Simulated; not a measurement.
# Pd2PtS3: from a guess to a relaxed structure, part 2 of 3

Where does this trial cell of Pd2PtS3 go when cell and atoms are let free?

DFT PBE, scalar-relativistic, plane waves, PAW.

## Step 4: Rough relaxation on the coarse mesh

input.yaml

```yaml
crystal:
  lattice:
    - [3.42179459, 0.0, 0.0]
    - [0.0, 3.42179459, 0.0]
    - [0.0, 0.0, 11.4384007]
  atoms:
    - { symbol: Pd, position: [0.5, 0.5, 0.84736025] }
    - { symbol: Pd, position: [0.5, 0.5, 0.15263975] }
    - { symbol: Pt, position: [0.5, 0.5, 0.5] }
    - { symbol: S, position: [0.0, 0.0, 0.0] }
    - { symbol: S, position: [0.0, 0.0, 0.71455228] }
    - { symbol: S, position: [0.0, 0.0, 0.28544772] }
basis:
  ecutwfc: 420
kpoints:
  mp_grid: { grid: [6, 6, 2] }
hamiltonian:
  xc: pbe
scf:
  occupations: { method: gaussian, width: 0.1 }
  lower_state_search: "off"
output:
  forces: true
  stress: true
  eigenvalues: true
relax:
  adjacent_minimum: "off"
  f_tol: 0.04
  max_steps: 70
  cell: { stress_tol: 0.4 }
```

Launch:

```sh
> dft run input.yaml --threads 1 --pin off --max-ram 2560MiB --backend cpu --events-out ev --progress --plain --runs-dir out
```

The program printed:

```text
Warning: RAYON_NUM_THREADS=1 ignored (pool sized by the plan → 1); use --threads N
Engine: dft, aarch64-unknown-linux-gnu
Pseudopotentials: kind: paw
Pseudopotential: Pd, paw, valence charge 18, recommended cutoff 420 eV (normal), Pd.paw
Pseudopotential: Pt, paw, valence charge 18, recommended cutoff 420 eV (normal), Pt.paw
Pseudopotential: S, paw, valence charge 6, recommended cutoff 420 eV (normal), S.paw
Functional definition: PBE
  parameter kappa = 0.804
  parameter beta = 0.06672455060314922
  exchange = pbe_x(kappa = kappa, mu = beta*pi^2/3)
  correlation = pbe_c(beta = beta)
Crystal: 6 atoms, lattice volume = 133.929 Å³
Basis set: ecut = 420 eV, 2595 PW (Γ), exchange–correlation on 48×48×160 points (8 copies of the dense FFT grid, shifted against one another)
Bands: 44, of which v1, the nominal top of the filled ones, is band 36 counted from 1 (35 counted from 0)
Symmetry: 16 space group operations
Space group: P4/mmm (ITA 123), of the structure as read, at distance tolerance 5.1e-5 Å
k-points: 20 of 72
Non-local potential: Pd, projectors of the file, l = 0: 2, l = 1: 2, l = 2: 2, l = 3: 1
Non-local potential: Pt, projectors of the file, l = 0: 3, l = 1: 2, l = 2: 2, l = 3: 1
Non-local potential: S, projectors of the file, l = 0: 2, l = 1: 2, l = 2: 2
PAW form: soft (Blöchl's): semilocal exchange-correlation on the pseudo side does not see the compensation charge
PAW one-centre angular grid: Pd, 590 points (default); XC on 64 Gauss nodes
PAW one-centre angular grid: Pt, 590 points (default); XC on 64 Gauss nodes
PAW one-centre angular grid: S, 110 points (default); XC on 64 Gauss nodes
Initial density: superposition of atomic densities (neutral atoms: chi_scale 0, normalization atom), corrected by the library's trained network
Initial wavefunctions: pseudopotential atomic-orbital guess
Functional: x = pbe(κ = 0.804, μ = 0.2195149727645171), c = pbe(β = 0.06672455060314922)
SCF iter   1: F=—  HF=-29169.458918 eV  |F-HF|=—  |Δ(HF+E_count)|=         —  Δρ=8.86e-3  dr2=3.93e-1  ethr=1.77e-3  ⟨swp⟩=6.5  Hψ=3417  notcnv=0
preconditioner: auto → Kerker (q_TF=auto, 2.460 Å⁻¹)  [metal: Δε(μ)=0.026 eV  Ē_g=6.145 eV  σ=0.100 eV  W_gap=0.15  n_scr=28 (ndim 8)  ℏωp=22.2 eV  f_vac=0.000  D(μ)=5.25/eV (n_scr^D=48)]
SCF iter   2: F=—  HF=-29169.448997 eV  |F-HF|=—  |Δ(HF+E_count)|=   9.92e-3  Δρ=4.55e-3  dr2=1.29e-1  ethr=5.46e-4  ⟨swp⟩=1.0  Hψ=1040  notcnv=0
SCF iter   3: F=—  HF=-29169.444127 eV  |F-HF|=—  |Δ(HF+E_count)|=   4.87e-3  Δρ=5.82e-4  dr2=4.39e-3  ethr=1.79e-4  ⟨swp⟩=1.0  Hψ=849  notcnv=0  defer=1
SCF iter   4: F=—  HF=-29169.443883 eV  |F-HF|=—  |Δ(HF+E_count)|=   2.44e-4  Δρ=2.24e-4  dr2=3.57e-4  ethr=6.10e-6  ⟨swp⟩=1.0  Hψ=849  notcnv=0  defer=1
SCF iter   5: F=—  HF=-29169.443848 eV  |F-HF|=—  |Δ(HF+E_count)|=   3.48e-5  Δρ=1.02e-4  dr2=6.86e-5  ethr=4.96e-7  ⟨swp⟩=2.4  Hψ=1265  notcnv=0  defer=1
SCF iter   6: F=—  HF=-29169.444293 eV  |F-HF|=—  |Δ(HF+E_count)|=   4.45e-4  Δρ=3.74e-5  dr2=2.94e-6  ethr=9.53e-8  ⟨swp⟩=1.1  Hψ=851  notcnv=0  defer=1
SCF iter   7: F=—  HF=-29169.444293 eV  |F-HF|=—  |Δ(HF+E_count)|=   2.07e-7  Δρ=9.98e-6  dr2=1.80e-7  ethr=4.08e-9  ⟨swp⟩=2.3  Hψ=1298  notcnv=0  defer=1
SCF iter   8: F=-29169.444294 eV  HF=-29169.444294 eV  |F-HF|=3.15e-9  |Δ(HF+E_count)|=   8.14e-8  Δρ=3.03e-6  dr2=2.16e-8  ethr=1.39e-10  ⟨swp⟩=8.4  Hψ=3258  notcnv=0
SCF 1 converged in 8 iterations: F = -29169.444294 eV  dr2 = 2.16e-8
relax step   1: F+E_penalty+E_count = -29169.44429355 eV  Δ(F+E_penalty+E_count) = +0.000e0 eV  max|allowed force component| = 2.542e-1 eV/Å  Δτ_max = 0.0000 Å  P = -18.264 GPa  Ω = 133.929 Å³  (8 SCF iters, dr2 threshold 1.00e-7 eV, accepted)
Crystal: 6 atoms, lattice volume = 115.576 Å³
Basis set: ecut = 420 eV, 2277 PW (Γ), exchange–correlation on 48×48×160 points (8 copies of the dense FFT grid, shifted against one another)
Initial density: handed on by an earlier stage of this run
Initial wavefunctions: those handed on with the density
iter 1 solved again at ethr=2.32e-3 eV; its pass at ethr=3.10e-3 eV (dr2=1.67e0 eV) is discarded
SCF iter   1: F=—  HF=-29171.533241 eV  |F-HF|=—  |Δ(HF+E_count)|=         —  Δρ=2.05e-2  dr2=1.68e0  ethr=2.32e-3  ⟨swp⟩=1.0  Hψ=4260  notcnv=0
preconditioner: auto → Kerker (q_TF=auto, 2.521 Å⁻¹)  [metal: Δε(μ)=0.011 eV  Ē_g=6.815 eV  σ=0.100 eV  W_gap=0.06  n_scr=28 (ndim 8)  ℏωp=23.9 eV  f_vac=0.000  D(μ)=4.73/eV (n_scr^D=36)]
SCF iter   2: F=—  HF=-29171.455316 eV  |F-HF|=—  |Δ(HF+E_count)|=   7.79e-2  Δρ=9.33e-3  dr2=5.29e-1  ethr=2.32e-3  ⟨swp⟩=1.1  Hψ=881  notcnv=0
SCF iter   3: F=—  HF=-29171.424312 eV  |F-HF|=—  |Δ(HF+E_count)|=   3.10e-2  Δρ=2.05e-3  dr2=4.78e-2  ethr=7.35e-4  ⟨swp⟩=1.0  Hψ=888  notcnv=0
SCF iter   4: F=—  HF=-29171.421347 eV  |F-HF|=—  |Δ(HF+E_count)|=   2.97e-3  Δρ=6.75e-4  dr2=2.70e-3  ethr=6.63e-5  ⟨swp⟩=1.0  Hψ=1029  notcnv=0  defer=1
SCF iter   5: F=—  HF=-29171.421125 eV  |F-HF|=—  |Δ(HF+E_count)|=   2.22e-4  Δρ=2.15e-4  dr2=2.68e-4  ethr=3.75e-6  ⟨swp⟩=1.2  Hψ=863  notcnv=0  defer=1
SCF iter   6: F=—  HF=-29171.421360 eV  |F-HF|=—  |Δ(HF+E_count)|=   2.34e-4  Δρ=5.15e-5  dr2=4.34e-6  ethr=3.72e-7  ⟨swp⟩=2.0  Hψ=945  notcnv=0  defer=1
SCF iter   7: F=-29171.421361 eV  HF=-29171.421361 eV  |F-HF|=9.03e-8  |Δ(HF+E_count)|=   1.61e-6  Δρ=1.34e-5  dr2=2.10e-7  ethr=8.33e-10  ⟨swp⟩=8.7  Hψ=3643  notcnv=0
SCF 2 converged in 7 iterations: F = -29171.421361 eV  dr2 = 2.10e-7
relax step   2: F+E_penalty+E_count = -29171.42136136 eV  Δ(F+E_penalty+E_count) = -1.977e0 eV  max|allowed force component| = 3.485e-1 eV/Å  Δτ_max = 0.0043 Å  P = -15.267 GPa  Ω = 115.576 Å³  energy of the carried Pulay correction = +2.607e-3 eV  (7 SCF iters, dr2 threshold 6.00e-7 eV, accepted)
Crystal: 6 atoms, lattice volume = 99.375 Å³
Basis set: ecut = 420 eV, 1931 PW (Γ), exchange–correlation on 48×48×160 points (8 copies of the dense FFT grid, shifted against one another)
iter 1 solved again at ethr=6.36e-4 eV; its pass at ethr=3.10e-3 eV (dr2=4.58e-1 eV) is discarded
SCF iter   1: F=—  HF=-29172.819413 eV  |F-HF|=—  |Δ(HF+E_count)|=         —  Δρ=1.61e-2  dr2=4.60e-1  ethr=6.36e-4  ⟨swp⟩=1.0  Hψ=4510  notcnv=0
preconditioner: auto → Kerker (q_TF=auto, 2.586 Å⁻¹)  [metal: Δε(μ)=0.034 eV  Ē_g=7.635 eV  σ=0.100 eV  W_gap=0.19  n_scr=28 (ndim 8)  ℏωp=25.8 eV  f_vac=0.000  D(μ)=3.82/eV (n_scr^D=28)]
SCF iter   2: F=—  HF=-29172.768817 eV  |F-HF|=—  |Δ(HF+E_count)|=   5.06e-2  Δρ=7.84e-3  dr2=1.24e-1  ethr=6.36e-4  ⟨swp⟩=1.8  Hψ=911  notcnv=0
SCF iter   3: F=—  HF=-29172.750451 eV  |F-HF|=—  |Δ(HF+E_count)|=   1.84e-2  Δρ=1.61e-3  dr2=1.03e-2  ethr=1.72e-4  ⟨swp⟩=1.0  Hψ=880  notcnv=0
SCF iter   4: F=—  HF=-29172.749829 eV  |F-HF|=—  |Δ(HF+E_count)|=   6.22e-4  Δρ=4.24e-4  dr2=1.20e-3  ethr=1.43e-5  ⟨swp⟩=1.1  Hψ=939  notcnv=0
SCF iter   5: F=—  HF=-29172.749781 eV  |F-HF|=—  |Δ(HF+E_count)|=   4.74e-5  Δρ=1.44e-4  dr2=1.91e-4  ethr=1.66e-6  ⟨swp⟩=1.1  Hψ=874  notcnv=0
SCF iter   6: F=—  HF=-29172.749774 eV  |F-HF|=—  |Δ(HF+E_count)|=   7.77e-6  Δρ=4.27e-5  dr2=1.03e-5  ethr=2.65e-7  ⟨swp⟩=1.0  Hψ=870  notcnv=0
SCF iter   7: F=-29172.749773 eV  HF=-29172.749773 eV  |F-HF|=2.67e-7  |Δ(HF+E_count)|=   1.84e-7  Δρ=1.22e-5  dr2=4.08e-7  ethr=8.33e-10  ⟨swp⟩=5.0  Hψ=3296  notcnv=0
SCF 3 converged in 7 iterations: F = -29172.749773 eV  dr2 = 4.08e-7
relax step   3: F+E_penalty+E_count = -29172.74977320 eV  Δ(F+E_penalty+E_count) = -1.328e0 eV  max|allowed force component| = 1.137e0 eV/Å  Δτ_max = 0.0929 Å  P = -6.770 GPa  Ω = 99.375 Å³  energy of the carried Pulay correction = +5.251e-3 eV  (7 SCF iters, dr2 threshold 6.00e-7 eV, accepted)
[... 13 lines left out ...]
relax step   4: F+E_penalty+E_count = -29173.39107907 eV  Δ(F+E_penalty+E_count) = -6.413e-1 eV  max|allowed force component| = 1.220e0 eV/Å  Δτ_max = 0.1952 Å  P = -0.684 GPa  Ω = 91.737 Å³  energy of the carried Pulay correction = +6.629e-3 eV  (8 SCF iters, dr2 threshold 6.00e-7 eV, accepted)
[... 12 lines left out ...]
relax step   5: F+E_penalty+E_count = -29173.74231892 eV  Δ(F+E_penalty+E_count) = -3.512e-1 eV  max|allowed force component| = 4.808e-1 eV/Å  Δτ_max = 0.1950 Å  P = +1.676 GPa  Ω = 89.427 Å³  energy of the carried Pulay correction = +7.064e-3 eV  (7 SCF iters, dr2 threshold 6.00e-7 eV, accepted)
[... 12 lines left out ...]
relax step   6: F+E_penalty+E_count = -29173.81115031 eV  Δ(F+E_penalty+E_count) = -6.883e-2 eV  max|allowed force component| = 2.677e-1 eV/Å  Δτ_max = 0.1314 Å  P = +1.853 GPa  Ω = 89.544 Å³  energy of the carried Pulay correction = +7.042e-3 eV  (6 SCF iters, dr2 threshold 6.00e-7 eV, accepted)
[... 11 lines left out ...]
relax step   7: F+E_penalty+E_count = -29173.82973809 eV  Δ(F+E_penalty+E_count) = -1.859e-2 eV  max|allowed force component| = 4.931e-2 eV/Å  Δτ_max = 0.0432 Å  P = -0.049 GPa  Ω = 90.527 Å³  energy of the carried Pulay correction = +6.856e-3 eV  (6 SCF iters, dr2 threshold 6.00e-7 eV, accepted)
[... 10 lines left out ...]
relax step   8: F+E_penalty+E_count = -29173.83004655 eV  Δ(F+E_penalty+E_count) = -3.085e-4 eV  max|allowed force component| = 6.498e-4 eV/Å  Δτ_max = 0.0074 Å  P = +0.002 GPa  Ω = 90.520 Å³  energy of the carried Pulay correction = +6.857e-3 eV  (6 SCF iters, dr2 threshold 1.52e-7 eV, accepted)
Basis set: ecut = 420 eV, 1799 PW (Γ), exchange–correlation on 48×48×128 points (8 copies of the dense FFT grid, shifted against one another)
Initial wavefunctions: pseudopotential atomic-orbital guess (no wavefunctions were taken with the density)
iter 1 solved again at ethr=1.04e-7 eV; its pass at ethr=3.10e-3 eV (dr2=7.48e-5 eV) is discarded
SCF iter   1: F=—  HF=-29173.822039 eV  |F-HF|=—  |Δ(HF+E_count)|=         —  Δρ=6.50e-4  dr2=5.57e-5  ethr=1.04e-7  ⟨swp⟩=3.0  Hψ=5368  notcnv=0
preconditioner: auto → Kerker (q_TF=auto, 2.626 Å⁻¹)  [metal: Δε(μ)=0.092 eV  Ē_g=8.259 eV  σ=0.100 eV  W_gap=0.41  n_scr=26 (ndim 8)  ℏωp=27.0 eV  f_vac=0.000  D(μ)=2.94/eV (n_scr^D=18)]
SCF iter   2: F=—  HF=-29173.822011 eV  |F-HF|=—  |Δ(HF+E_count)|=   2.79e-5  Δρ=3.35e-4  dr2=1.75e-5  ethr=7.73e-8  ⟨swp⟩=2.0  Hψ=1443  notcnv=0
SCF iter   3: F=—  HF=-29173.822024 eV  |F-HF|=—  |Δ(HF+E_count)|=   1.36e-5  Δρ=4.97e-5  dr2=5.06e-7  ethr=2.43e-8  ⟨swp⟩=2.6  Hψ=1593  notcnv=0
SCF iter   4: F=—  HF=-29173.822035 eV  |F-HF|=—  |Δ(HF+E_count)|=   1.04e-5  Δρ=4.27e-6  dr2=1.35e-8  ethr=7.03e-10  ⟨swp⟩=2.6  Hψ=1524  notcnv=0
iter 5 did not close the SCF: its close was put off for the readings that it lacked (scf_convergence_deferred on its scf_iter line)
SCF iter   5: F=-29173.822035 eV  HF=-29173.822035 eV  |F-HF|=2.82e-9  |Δ(HF+E_count)|=   5.21e-9  Δρ=7.55e-7  dr2=3.10e-9  ethr=1.87e-11  ⟨swp⟩=2.0  Hψ=1482  notcnv=0
SCF iter   6: F=-29173.822035 eV  HF=-29173.822035 eV  |F-HF|=3.06e-10  |Δ(HF+E_count)|=  1.27e-10  Δρ=2.38e-7  dr2=3.16e-10  ethr=4.30e-12  ⟨swp⟩=2.3  Hψ=2617  notcnv=0
SCF 9 converged in 6 iterations: F = -29173.822035 eV  dr2 = 3.16e-10
relax step   9: F+E_penalty+E_count = -29173.82203467 eV  Δ(F+E_penalty+E_count) = +8.012e-3 eV  max|allowed force component| = 7.971e-4 eV/Å  Δτ_max = 0.0000 Å  P = -0.003 GPa  Ω = 90.520 Å³  stress off target by 3.84e-3 GPa  SCF on the basis re-selected at this cell (its energy is not comparable with the rows above)  (6 SCF iters)
basis re-selected at this cell: Δ(F+E_penalty+E_count) = +8.012e-3 eV, ΔP = -0.005 GPa vs the last step (what re-selecting the basis moved, of the pressure what is left beyond the Pulay correction that the steps carried, after the strain that the cell walked since its last selection, with what the two solves' SCF thresholds leave and, on support functions, any second-order correction that the steps lacked; it is no measure of the basis error at this ecutwfc). The dense FFT grid was sized anew with the basis: this SCF ran on 24×24×64 points, the steps before it on 24×24×80, so part of this shift can come from that change (see relax.cell in the input reference). This SCF's stress stands 3.84e-3 GPa from its target on what of the cell is left free (relax.cell.stress_tol is 4.00e-1 GPa) and its largest allowed force component is 7.97e-4 eV/Å (relax.f_tol is 4.00e-2 eV/Å): within both
SCF converged after 6 iterations
Free energy (F): -29173.822035 eV
Harris-Foulkes:  -29173.822035 eV  (|F-HF|=3.06e-10)
Internal energy: -29173.807334 eV  (E = F + TS)
E sigma→0 (E₀):  -29173.814684 eV
Entropy (-TS):   -0.014701 eV (-2.450 meV/atom)
Fermi energy:    15.831938 eV
--- Per-component energies (eV) ---
  E_band       = -546.394596
  E_kinetic    = 1980.238163
  E_local      = -6594.089043  (includes V_loc(G=0)·N_el)
  E_nonlocal   = 727.704181
  E_hartree    = 2644.221669
  E_xc         = -887.347644
  E_vxc        = -984.625130  (∫ρ·V_xc dr)
  E_paw        = -18757.033793  (= ΣΔE_a)
  E_vpaw       = -964.067175  (= ΣTr[D̂ρ^β])
  E_aug_tail   = 0.000624  (compensation charges beyond the density's cutoff)
  E_ewald      = -8287.501493
  E_smearing   = -0.014701  (= −TS)
  E_closure    = -0.000000  (closes the sum)
  Σ components = -29173.822035   (vs F -29173.822035, Δ=0.00e0)
--- Forces (eV/Å), atoms counted from 1 ---
  atom   1  Pd     0.00000000     0.00000000     0.00040654
  atom   2  Pd     0.00000000     0.00000000    -0.00040654
  atom   3  Pt     0.00000000     0.00000000     0.00000000
  atom   4  S     -0.00000000    -0.00000000     0.00000000
  atom   5  S      0.00000000     0.00000000    -0.00079706
  atom   6  S      0.00000000     0.00000000     0.00079706
  max |Σ_I F_I| component: 3.14e-29 eV/Å
--- Stress (GPa, compression-positive) ---
       -0.003836       0.000000       0.000000
        0.000000      -0.003836       0.000000
        0.000000       0.000000      -0.000634
  P = ⅓ Tr σ = -0.0028 GPa (-0.028 kbar)
--- Band table (eV; the first three rows and the last of 20) ---
  k-point 0: bands = ["-82.6609", "-68.6865", "-68.6845", "-36.9263", "-36.8880", "-36.8880", "-34.4567", "-34.4222", "-34.4125", "-34.4125", "-34.4096", "-34.4096", "0.0862", "1.2382", "1.2633", "8.2098", "8.8553", "11.0528", "11.3851", "11.5829", "11.5829", "11.7768", "11.9032", "11.9032", "11.9823", "13.6305", "13.6771", "13.6771", "13.7652", "13.8083", "13.8576", "13.8576", "13.8631", "13.9371", "14.1844", "16.4873", "16.4873", "16.7972", "16.7972", "17.4246", "20.2660", "20.5258", "22.3652", "22.7823"]
  k-point 1: bands = ["-82.6609", "-68.6865", "-68.6845", "-36.9263", "-36.8880", "-36.8880", "-34.4565", "-34.4224", "-34.4125", "-34.4125", "-34.4096", "-34.4096", "0.2432", "0.6451", "1.7594", "7.4041", "10.4463", "10.9125", "11.0621", "11.4271", "11.4271", "11.7253", "12.0260", "12.4849", "12.4849", "12.6667", "12.6667", "13.2680", "13.2811", "13.6487", "13.7210", "13.8345", "14.6713", "15.0172", "15.0172", "15.3924", "15.3924", "17.3730", "17.3730", "18.4184", "19.3467", "21.2333", "22.1066", "23.3725"]
  k-point 2: bands = ["-82.6604", "-68.6857", "-68.6837", "-36.9247", "-36.9048", "-36.8866", "-34.4553", "-34.4264", "-34.4233", "-34.4209", "-34.4113", "-34.4085", "0.3984", "1.4546", "1.4619", "8.5201", "9.1145", "10.4838", "11.0156", "11.1482", "11.4344", "11.7913", "12.0395", "12.0726", "12.2467", "12.5200", "12.6361", "13.2454", "13.4122", "13.5226", "13.7182", "14.1061", "14.1953", "15.1673", "15.1925", "15.2087", "15.5075", "16.5354", "16.6608", "18.7918", "20.7219", "21.3190", "23.1232", "23.1672"]
  k-point 19: bands = ["-82.6572", "-68.6803", "-68.6784", "-36.9481", "-36.9481", "-36.9141", "-34.4621", "-34.4621", "-34.4587", "-34.4587", "-34.4455", "-34.4128", "2.4738", "2.7888", "3.8518", "8.6374", "8.6374", "8.7022", "9.5468", "9.5468", "9.5531", "9.5531", "11.8852", "11.9621", "12.1621", "12.3986", "13.5816", "13.5816", "13.7087", "13.7087", "14.5143", "14.5393", "14.6422", "14.7740", "16.0431", "16.4361", "17.0842", "17.0842", "17.0955", "17.3451", "18.2005", "18.4044", "18.4044", "18.4505"]
--- Relaxed structure (8 steps of the walk, 8 accepted, 1 SCFs on fresh bases) ---
  F+E_penalty+E_count = -29173.82203467 eV   max|allowed force component| = 7.971e-4 eV/Å   (the final SCF, on the basis selected at the relaxed cell)
  cell:  # Å, volume = 90.5198 Å³
    - [3.1180460402633594, 1.8515888150948502e-34, 0.0]
    - [1.8515888150948502e-34, 3.1180460402633594, 0.0]
    - [0.0, 0.0, 9.310623265318227]
  atoms:
    - { symbol: Pd, position: [0.5, 0.5, 0.835473121547326] }
    - { symbol: Pd, position: [0.5, 0.5, 0.16452687845267416] }
    - { symbol: Pt, position: [0.5, 0.5, 0.5] }
    - { symbol: S, position: [5.254658372166551e-35, -2.4477767033523403e-35, 2.022104921220099e-19] }
    - { symbol: S, position: [-4.957847125203167e-34, 4.6317211871816734e-35, 0.6643412634142964] }
    - { symbol: S, position: [-5.217282141067457e-34, -9.087554228014674e-35, 0.33565873658570367] }
```

Run time: 60 s. Hardware: 1 thread of Arm Neoverse V2, shared host; peak memory 0.43 GiB.

The steps of the relaxation:

| step | energy from step 1 (eV/cell) | largest force component (eV/Å) | pressure (GPa) | volume (Å³) |
| --- | --- | --- | --- | --- |
| 1 | 0.0000 | 0.2542 | -18.26 | 133.93 |
| 2 | -1.9771 | 0.3485 | -15.27 | 115.58 |
| 3 | -3.3055 | 1.1370 | -6.77 | 99.37 |
| 4 | -3.9468 | 1.2197 | -0.68 | 91.74 |
| 5 | -4.2980 | 0.4808 | 1.68 | 89.43 |
| 6 | -4.3669 | 0.2677 | 1.85 | 89.54 |
| 7 | -4.3854 | 0.0493 | -0.05 | 90.53 |
| 8 | -4.3858 | 0.0006 | 0.00 | 90.52 |
| 9 | -4.3777 | 0.0008 | 0.00 | 90.52 |

Step 1 is the start. Step 9 repeats the geometry before it on a plane-wave basis chosen anew for that cell, so its energy need not be comparable with the rows above.

|  | before | after | change |
| --- | --- | --- | --- |
| a (Å) | 3.422 | 3.118 | -8.9 % |
| b (Å) | 3.422 | 3.118 | -8.9 % |
| c (Å) | 11.438 | 9.311 | -18.6 % |
| volume (Å³/atom) | 22.32 | 15.09 | -32.4 % |
| shortest distance (Å) | 2.857 | 2.684 | -6.1 % |
| space group (0.01 Å) | P4/mmm | P4/mmm | same |

The run keeps the 16 symmetry operations of the start, so it could not have lowered the symmetry.

## Step 5: Spin check on a coarse mesh

input.yaml

```yaml
crystal:
  lattice:
    - [3.1180460403, 0.0, 0.0]
    - [0.0, 3.1180460403, 0.0]
    - [0.0, 0.0, 9.3106232653]
  atoms:
    - { symbol: Pd, position: [0.5, 0.5, 0.8354731215], spin: 1.0 }
    - { symbol: Pd, position: [0.5, 0.5, 0.1645268785], spin: 1.0 }
    - { symbol: Pt, position: [0.5, 0.5, 0.5], spin: 1.0 }
    - { symbol: S, position: [0.0, 0.0, 0.0] }
    - { symbol: S, position: [0.0, 0.0, 0.6643412634] }
    - { symbol: S, position: [0.0, 0.0, 0.3356587366] }
basis:
  ecutwfc: 420
kpoints:
  mp_grid: { grid: [6, 6, 2] }
hamiltonian:
  xc: pbe
scf:
  occupations: { method: gaussian, width: 0.1 }
  lower_state_search: "off"
output:
  forces: true
  stress: true
  eigenvalues: true
  populations: true
magnetization:
  spin_polarized: true
```

Launch:

```sh
> dft run input.yaml --threads 1 --pin off --max-ram 2560MiB --backend cpu --events-out ev --progress --plain --runs-dir out
```

The program printed, shortened:

```text
[...]
SCF converged after 15 iterations
Magnetization: -0.0000 μB (36.0000 up, 36.0000 down)
Absolute magnetization: 0.0000 μB (∫|ρ↑−ρ↓|, with the PAW one-centre terms)
Spin contamination: 0.0000 ħ² per cell (⟨S²⟩ above its minimum at these occupations)
[...]
        0.000000       0.000000      -0.000632
  P = ⅓ Tr σ = -0.0028 GPa (-0.028 kbar)
--- Band table (eV; the first three rows and the last of 40) ---
[...]
--- Löwdin populations: 6 sites ---
  site symbol       q [e]    m [muB]
     0     Pd     17.1934    -0.0000
     1     Pd     17.1934    -0.0000
     2     Pt     17.6130     0.0000
     3      S      6.5774    -0.0000
     4      S      6.3555    -0.0000
     5      S      6.3555    -0.0000
  spilling = 0.009884 (of n_electrons = 72.000000)
```

It took 15 s on 1 thread of Arm Neoverse V2, shared host; peak memory 0.42 GiB.

Site by site:

| atom | Löwdin electrons |
| --- | --- |
| Pd1 | 17.19 |
| Pd2 | 17.19 |
| Pt3 | 17.61 |
| S4 | 6.58 |
| S5 | 6.36 |
| S6 | 6.36 |

The Löwdin counts miss 0.71 of the 72 electrons, which the atomic orbitals do not span, so they are no charges.

The same cell is solved with trial moments on Pd and Pt. The largest site moment that stays is 0.00 μB and the cell's total 0.00 μB. The workflow keeps spin only above 0.25 μB on a site, so the next run goes without spin.

[end of part 2 of 3]
